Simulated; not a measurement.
**RbMnF3 (Pm-3m): from the listed cell to zero pressure**

Aim: the volume at which the pressure of RbMnF3 (Pm-3m) vanishes.

Program: an electronic-structure code. Level of theory: DFT PBE, scalar-relativistic, plane waves, PAW. These are calculated values, not measurements.

## (1) The system as given

Symmetry: Pm-3m, No. 221, cubic system. The conventional cell has a = 4.232 Å, b = 4.232 Å, c = 4.232 Å, α = 90.00°, β = 90.00°, γ = 90.00°. Rb (site symmetry m-3m) is surrounded by 12 F at 2.99 Å. Around Mn (site symmetry m-3m) lie 6 F at 2.12 Å. F (site symmetry 4/mmm) is surrounded by 2 Mn at 2.12 Å and 4 Rb at 2.99 Å.

Structure file:

```xyz
5
Lattice="4.2325 0.0000 0.0000 0.0000 4.2325 0.0000 0.0000 0.0000 4.2325" Properties=species:S:1:pos:R:3 pbc="T T T"
Rb    0.0000    0.0000    0.0000
Mn    2.1162    2.1162    2.1162
F     2.1162    0.0000    2.1162
F     2.1162    2.1162    0.0000
F     0.0000    2.1162    2.1162
```

Starting moments: Mn 5.00 μB.

## (2) First run, at the start cell

Input file input.yaml:

```yaml
crystal:
  lattice:
    - [4.23247214, 0.0, 0.0]
    - [0.0, 4.23247214, 0.0]
    - [0.0, 0.0, 4.23247214]
  atoms:
    - { symbol: Rb, position: [0.0, 0.0, 0.0] }
    - { symbol: Mn, position: [0.5, 0.5, 0.5], spin: 5.0 }
    - { symbol: F, position: [0.5, 0.0, 0.5] }
    - { symbol: F, position: [0.5, 0.5, 0.0] }
    - { symbol: F, position: [0.0, 0.5, 0.5] }
basis:
  ecutwfc: 420
  ecutrho_ratio: 4
kpoints:
  mp_grid: { grid: [8, 8, 8] }
hamiltonian:
  xc: pbe
scf:
  occupations: { method: gaussian, width: 0.05 }
output:
  forces: true
  stress: true
  eigenvalues: true
  populations: true
magnetization:
  spin_polarized: true
```

Run with:

```
> dft run input.yaml --threads 2 --pin off --max-ram 5120MiB --backend cpu --events-out ev --progress --plain --runs-dir out
```

What it wrote (excerpt; [...] marks lines left out):

```text
Warning: RAYON_NUM_THREADS=2 ignored (pool sized by the plan → 2); use --threads N
[...]
Pseudopotentials: kind: paw
Pseudopotential: Rb, paw, valence charge 9, recommended cutoff 420 eV (normal), Rb.paw
Pseudopotential: Mn, paw, valence charge 15, recommended cutoff 420 eV (normal), Mn.paw
Pseudopotential: F, paw, valence charge 7, recommended cutoff 420 eV (normal), F.paw
Functional definition: PBE
[...]
Crystal: 5 atoms, lattice volume = 75.820 Å³
Basis set: ecut = 420 eV, 1503 PW (Γ), exchange–correlation on 60×60×60 points (8 copies of the dense FFT grid, shifted against one another)
Bands: 30, of which v1, the nominal top of the filled ones, is band 23 counted from 1 (22 counted from 0)
Symmetry: 48 space group operations
Space group: Pm-3m (ITA 221), of the structure as read, at distance tolerance 4.2e-5 Å
Magnetic group: BNS 221.92 (UNI 1594), of the structure as read, at distance tolerance 4.2e-5 Å
k-points: 35 of 512
[...]
Starting moments: Σ|m| = 5 μB on 1 of 5 sites
[...]
SCF iter   1: F=—  HF=-9603.618191 eV  |F-HF|=—  |Δ(HF+E_count)|=         —  Δρ=1.73e-1 (↑1.18e-1 ↓1.73e-1)  dr2=5.60e1  dr2_m=7.68e-1  M=4.218 μB ∫|m|=4.218 μB  β_m=0.30  ethr=3.10e-3  ⟨swp⟩=6.4  Hψ=9145  notcnv=0
[...]
spin=Collinear: Resta preconditioning applied to the charge; magnetization (m = ρ↑ − ρ↓) channel mixes plain (no charge-response kernel on spin).
[...]
SCF iter  11: F=-9595.662127 eV  HF=-9595.662127 eV  |F-HF|=3.38e-9  |Δ(HF+E_count)|=   4.34e-8  Δρ=1.45e-6 (↑1.21e-6 ↓1.45e-6)  dr2=5.50e-9  dr2_m=5.06e-11  M=5.000 μB ∫|m|=5.006 μB  ethr=9.73e-11  ⟨swp⟩=9.2  Hψ=9586  notcnv=0
[...]
SCF converged after 11 iterations
Magnetization: 5.0000 μB (25.0000 up, 20.0000 down)
Absolute magnetization: 5.0062 μB (∫|ρ↑−ρ↓|, with the PAW one-centre terms)
Spin contamination: 0.0036 ħ² per cell (⟨S²⟩ above its minimum at these occupations)
Per-site moments (μB) at R_I (Å): [(0.0009823783493684956, 1.2345340224430699), (4.183628004474602, 0.872947378875), (0.07638058671245393, 0.872947378875), (0.07638058671245235, 0.872947378875), (0.07638058671245138, 0.872947378875)]
Free energy (F): -9595.662127 eV
[...]
E sigma→0 (E₀):  -9595.662127 eV
Fermi energy:    8.565477 eV
[...]
--- Forces (eV/Å), atoms counted from 1 ---
  atom   1  Rb    -0.00000000     0.00000000     0.00000000
  atom   2  Mn     0.00000000    -0.00000000    -0.00000000
  atom   3  F      0.00000000    -0.00000000     0.00000000
  atom   4  F     -0.00000000     0.00000000     0.00000000
  atom   5  F      0.00000000     0.00000000    -0.00000000
[...]
--- Stress (GPa, compression-positive) ---
        3.294146      -0.000000       0.000000
        0.000000       3.294146       0.000000
        0.000000       0.000000       3.294146
  P = ⅓ Tr σ = 3.2941 GPa (32.941 kbar)
--- Band table (eV; the first three rows and the last of 70) ---
[...]
--- Löwdin populations: 5 sites ---
  site symbol       q [e]    m [muB]
     0     Rb      8.1642     0.0026
     1     Mn     13.6288     4.7130
     2      F      7.6807     0.0882
     3      F      7.6807     0.0882
     4      F      7.6807     0.0882
  spilling = 0.003662 (of n_electrons = 45.000000)
```

It took 6.9 s on 2 threads of Arm Neoverse V2, shared host; peak memory 0.43 GiB.

Result: volume 15.164 Å³/atom, pressure 3.29 GPa, mesh gap 1.58 eV, moments in the atoms' spheres Mn 4.18; F 0.08 μB.

## (3) Next volume, run 2

Edit input.yaml of step 2 so:

```diff
@@ -2,8 +2,8 @@
   lattice:
-    - [4.23247214, 0.0, 0.0]
-    - [0.0, 4.23247214, 0.0]
-    - [0.0, 0.0, 4.23247214]
+    - [4.2632311292, 0.0, 0.0]
+    - [0.0, 4.2632311292, 0.0]
+    - [0.0, 0.0, 4.2632311292]
   atoms:
     - { symbol: Rb, position: [0.0, 0.0, 0.0] }
-    - { symbol: Mn, position: [0.5, 0.5, 0.5], spin: 5.0 }
+    - { symbol: Mn, position: [0.5, 0.5, 0.5], spin: 4.6 }
     - { symbol: F, position: [0.5, 0.0, 0.5] }
```

Run with:

```
> dft run input.yaml --threads 2 --pin off --max-ram 5120MiB --backend cpu --events-out ev --progress --plain --runs-dir out
```

What it wrote:

```text
Warning: RAYON_NUM_THREADS=2 ignored (pool sized by the plan → 2); use --threads N
Engine: dft, aarch64-unknown-linux-gnu
Pseudopotentials: kind: paw
Pseudopotential: Rb, paw, valence charge 9, recommended cutoff 420 eV (normal), Rb.paw
Pseudopotential: Mn, paw, valence charge 15, recommended cutoff 420 eV (normal), Mn.paw
Pseudopotential: F, paw, valence charge 7, recommended cutoff 420 eV (normal), F.paw
Functional definition: PBE
  parameter kappa = 0.804
  parameter beta = 0.06672455060314922
  exchange = pbe_x(kappa = kappa, mu = beta*pi^2/3)
  correlation = pbe_c(beta = beta)
Crystal: 5 atoms, lattice volume = 77.485 Å³
Basis set: ecut = 420 eV, 1503 PW (Γ), exchange–correlation on 60×60×60 points (8 copies of the dense FFT grid, shifted against one another)
Bands: 30, of which v1, the nominal top of the filled ones, is band 23 counted from 1 (22 counted from 0)
Symmetry: 48 space group operations
Space group: Pm-3m (ITA 221), of the structure as read, at distance tolerance 4.3e-5 Å
Magnetic group: BNS 221.92 (UNI 1594), of the structure as read, at distance tolerance 4.3e-5 Å
k-points: 35 of 512
Non-local potential: Rb, projectors of the file, l = 0: 3, l = 1: 2, l = 2: 2
Non-local potential: Mn, projectors of the file, l = 0: 3, l = 1: 2, l = 2: 3, l = 3: 1
Non-local potential: F, projectors of the file, l = 0: 2, l = 1: 2, l = 2: 1
PAW form: soft (Blöchl's): semilocal exchange-correlation on the pseudo side does not see the compensation charge
PAW one-centre angular grid: Rb, 110 points (default); XC on 64 Gauss nodes
PAW one-centre angular grid: Mn, 590 points (default); XC on 64 Gauss nodes
PAW one-centre angular grid: F, 110 points (default); XC on 64 Gauss nodes
Initial density: superposition of atomic densities (chi_scale 0.1, normalization cell, long waves kept (reshape's long-wave potential 0.00 eV rms))
Starting moments: Σ|m| = 4.6 μB on 1 of 5 sites
Initial wavefunctions: pseudopotential atomic-orbital guess
Functional: x = pbe(κ = 0.804, μ = 0.2195149727645171), c = pbe(β = 0.06672455060314922)
SCF iter   1: F=—  HF=-9603.600485 eV  |F-HF|=—  |Δ(HF+E_count)|=         —  Δρ=1.64e-1 (↑1.27e-1 ↓1.64e-1)  dr2=5.84e1  dr2_m=3.64e-1  M=4.201 μB ∫|m|=4.201 μB  β_m=0.30  ethr=3.10e-3  ⟨swp⟩=6.4  Hψ=9147  notcnv=0
Mixer restart at iter 1: flushing history
preconditioner: auto → Resta (q_TF=auto, 2.492 Å⁻¹)  ε∞=5.2  [insulator: Δε(μ)=0.103 eV  Ē_g=12.172 eV  σ=0.050 eV  W_gap=0.80  n_scr=18 (ndim 8)  ℏωp=25.0 eV  f_vac=0.006  D(μ)=1.47/eV (n_scr^D=6)  ε∞_Penn≈5.2]
spin=Collinear: Resta preconditioning applied to the charge; magnetization (m = ρ↑ − ρ↓) channel mixes plain (no charge-response kernel on spin).
SCF iter   2: F=—  HF=-9596.575871 eV  |F-HF|=—  |Δ(HF+E_count)|=    7.02e0  Δρ=4.61e-2 (↑4.61e-2 ↓2.22e-2)  dr2=2.51e0  dr2_m=5.05e-1  M=5.000 μB ∫|m|=5.000 μB  β_m=0.32  ethr=3.10e-3  ⟨swp⟩=3.8  Hψ=5257  notcnv=0  defer=184
SCF iter   3: F=—  HF=-9596.026945 eV  |F-HF|=—  |Δ(HF+E_count)|=   5.49e-1  Δρ=2.76e-2 (↑2.76e-2 ↓1.63e-2)  dr2=1.01e0  dr2_m=1.95e-1  M=5.000 μB ∫|m|=5.001 μB  β_m=0.58  ethr=3.10e-3  ⟨swp⟩=2.3  Hψ=3136  notcnv=0  defer=195
SCF iter   4: F=—  HF=-9595.667239 eV  |F-HF|=—  |Δ(HF+E_count)|=   3.60e-1  Δρ=5.71e-3 (↑5.07e-3 ↓5.71e-3)  dr2=6.12e-2  dr2_m=8.28e-4  M=5.000 μB ∫|m|=5.007 μB  β_m=0.79  ethr=2.24e-3  ⟨swp⟩=3.0  Hψ=4473  notcnv=0  defer=179
SCF iter   5: F=—  HF=-9595.689208 eV  |F-HF|=—  |Δ(HF+E_count)|=   2.20e-2  Δρ=2.85e-3 (↑1.91e-3 ↓2.85e-3)  dr2=1.24e-2  dr2_m=5.33e-4  M=5.000 μB ∫|m|=5.007 μB  β_m=0.84  ethr=1.36e-4  ⟨swp⟩=3.1  Hψ=4168  notcnv=0  defer=170
SCF iter   6: F=—  HF=-9595.688817 eV  |F-HF|=—  |Δ(HF+E_count)|=   3.91e-4  Δρ=9.04e-4 (↑8.57e-4 ↓9.04e-4)  dr2=1.87e-3  dr2_m=2.18e-5  M=5.000 μB ∫|m|=5.006 μB  β_m=0.75  ethr=2.77e-5  ⟨swp⟩=2.3  Hψ=3699  notcnv=0  defer=167
SCF iter   7: F=—  HF=-9595.688263 eV  |F-HF|=—  |Δ(HF+E_count)|=   5.55e-4  Δρ=4.47e-4 (↑4.47e-4 ↓3.99e-4)  dr2=2.71e-4  dr2_m=7.94e-5  M=5.000 μB ∫|m|=5.006 μB  β_m=0.87  ethr=4.16e-6  ⟨swp⟩=2.0  Hψ=3861  notcnv=0  defer=167
SCF iter   8: F=—  HF=-9595.688284 eV  |F-HF|=—  |Δ(HF+E_count)|=   2.18e-5  Δρ=6.66e-5 (↑6.66e-5 ↓5.94e-5)  dr2=8.54e-6  dr2_m=1.04e-6  M=5.000 μB ∫|m|=5.006 μB  β_m=0.94  ethr=6.02e-7  ⟨swp⟩=2.1  Hψ=3220  notcnv=0  defer=167
SCF iter   9: F=—  HF=-9595.688052 eV  |F-HF|=—  |Δ(HF+E_count)|=   2.32e-4  Δρ=2.20e-5 (↑2.18e-5 ↓2.20e-5)  dr2=1.13e-6  dr2_m=7.34e-8  M=5.000 μB ∫|m|=5.006 μB  β_m=0.97  ethr=1.90e-8  ⟨swp⟩=2.1  Hψ=3626  notcnv=0  defer=167
SCF iter  10: F=—  HF=-9595.688052 eV  |F-HF|=—  |Δ(HF+E_count)|=   5.17e-8  Δρ=5.20e-6 (↑5.20e-6 ↓4.06e-6)  dr2=5.31e-8  dr2_m=4.60e-9  M=5.000 μB ∫|m|=5.006 μB  β_m=0.98  ethr=2.51e-9  ⟨swp⟩=2.5  Hψ=3223  notcnv=0  defer=167
iter 11 met the thresholds in force, and the SCF goes on: an eigenvalue changes by 0.17 meV, over its tolerance of 0.06 meV (output.eigenvalues, Limitations)
SCF iter  11: F=-9595.688052 eV  HF=-9595.688052 eV  |F-HF|=3.92e-9  |Δ(HF+E_count)|=   3.75e-8  Δρ=1.16e-6 (↑1.04e-6 ↓1.16e-6)  dr2=4.35e-9  dr2_m=3.76e-11  M=5.000 μB ∫|m|=5.006 μB  β_m=0.99  ethr=1.18e-10  ⟨swp⟩=9.1  Hψ=9308  notcnv=0
SCF iter  12: F=-9595.688052 eV  HF=-9595.688052 eV  |F-HF|=3.82e-10  |Δ(HF+E_count)|=   5.16e-9  Δρ=4.01e-7 (↑4.01e-7 ↓3.49e-7)  dr2=4.14e-10  dr2_m=1.51e-12  M=5.000 μB ∫|m|=5.006 μB  ethr=9.66e-12  ⟨swp⟩=1.0  Hψ=5592  notcnv=0
SCF 1 converged in 12 iterations: F = -9595.688052 eV  dr2 = 4.14e-10
SCF converged after 12 iterations
an eigenvalue changed by more than its tolerance at an iteration that met the thresholds in force, so the SCF went on 1 time: the last check found none over its tolerance
Magnetization: 5.0000 μB (25.0000 up, 20.0000 down)
Absolute magnetization: 5.0063 μB (∫|ρ↑−ρ↓|, with the PAW one-centre terms)
Spin contamination: 0.0036 ħ² per cell (⟨S²⟩ above its minimum at these occupations)
Per-site moments (μB) at R_I (Å): [(0.0009123434176548529, 1.2435058520044473), (4.201353523636832, 0.8792914203975), (0.07421213785127052, 0.8792914203975), (0.07421213785127119, 0.8792914203975), (0.07421213785127258, 0.8792914203975)]
Free energy (F): -9595.688052 eV
Harris-Foulkes:  -9595.688052 eV  (|F-HF|=3.82e-10)
Internal energy: -9595.688052 eV  (E = F + TS)
E sigma→0 (E₀):  -9595.688052 eV
Fermi energy:    8.190236 eV
--- Per-component energies (eV) ---
  E_band       = -481.497288
  E_kinetic    = 1111.917903
  E_local      = -4986.520822  (includes V_loc(G=0)·N_el)
  E_nonlocal   = 650.444145
  E_hartree    = 1938.499929
  E_xc         = -481.447789
  E_vxc        = -586.103547  (∫ρ·V_xc dr)
  E_paw        = -4529.125870  (= ΣΔE_a)
  E_vpaw       = -548.241523  (= ΣTr[D̂ρ^β])
  E_aug_tail   = 0.006141  (compensation charges beyond the density's cutoff)
  E_ewald      = -3299.461689
  E_smearing   = -0.000000  (= −TS)
  E_closure    = 0.000000  (closes the sum)
  Σ components = -9595.688052   (vs F -9595.688052, Δ=0.00e0)
--- Forces (eV/Å), atoms counted from 1 ---
  atom   1  Rb    -0.00000000     0.00000000    -0.00000000
  atom   2  Mn     0.00000000     0.00000000     0.00000000
  atom   3  F     -0.00000000    -0.00000000     0.00000000
  atom   4  F     -0.00000000    -0.00000000    -0.00000000
  atom   5  F      0.00000000     0.00000000     0.00000000
  max |Σ_I F_I| component: 5.84e-29 eV/Å
--- Stress (GPa, compression-positive) ---
        1.727111       0.000000       0.000000
        0.000000       1.727111       0.000000
       -0.000000       0.000000       1.727111
  P = ⅓ Tr σ = 1.7271 GPa (17.271 kbar)
--- Band table (eV; the first three rows and the last of 70) ---
  k-point 0 ↑: bands = ["-74.0028", "-42.7781", "-42.7781", "-42.7781", "-19.3448", "-16.7041", "-16.3803", "-16.3803", "-3.4452", "-3.4452", "-3.4452", "1.0207", "1.0207", "1.0207", "2.4368", "2.4368", "2.4368", "2.6737", "2.6737", "2.6737", "4.8246", "4.8246", "4.8246", "5.4007", "5.4007", "8.9881", "12.6734", "12.6734", "15.2748", "15.5035"]
[... 3 lines left out ...]
--- Löwdin populations: 5 sites ---
  site symbol       q [e]    m [muB]
     0     Rb      8.1650     0.0025
     1     Mn     13.6220     4.7216
     2      F      7.6826     0.0855
     3      F      7.6826     0.0855
     4      F      7.6826     0.0855
  spilling = 0.003672 (of n_electrons = 45.000000)
```

Wall time 8.3 s (2 threads of Arm Neoverse V2, shared host); peak memory 0.44 GiB.

Read off: volume 15.497 Å³/atom, pressure 1.73 GPa, mesh gap 1.60 eV, moments in the atoms' spheres Mn 4.20; F 0.07 μB.

[end of part 1 of 2]
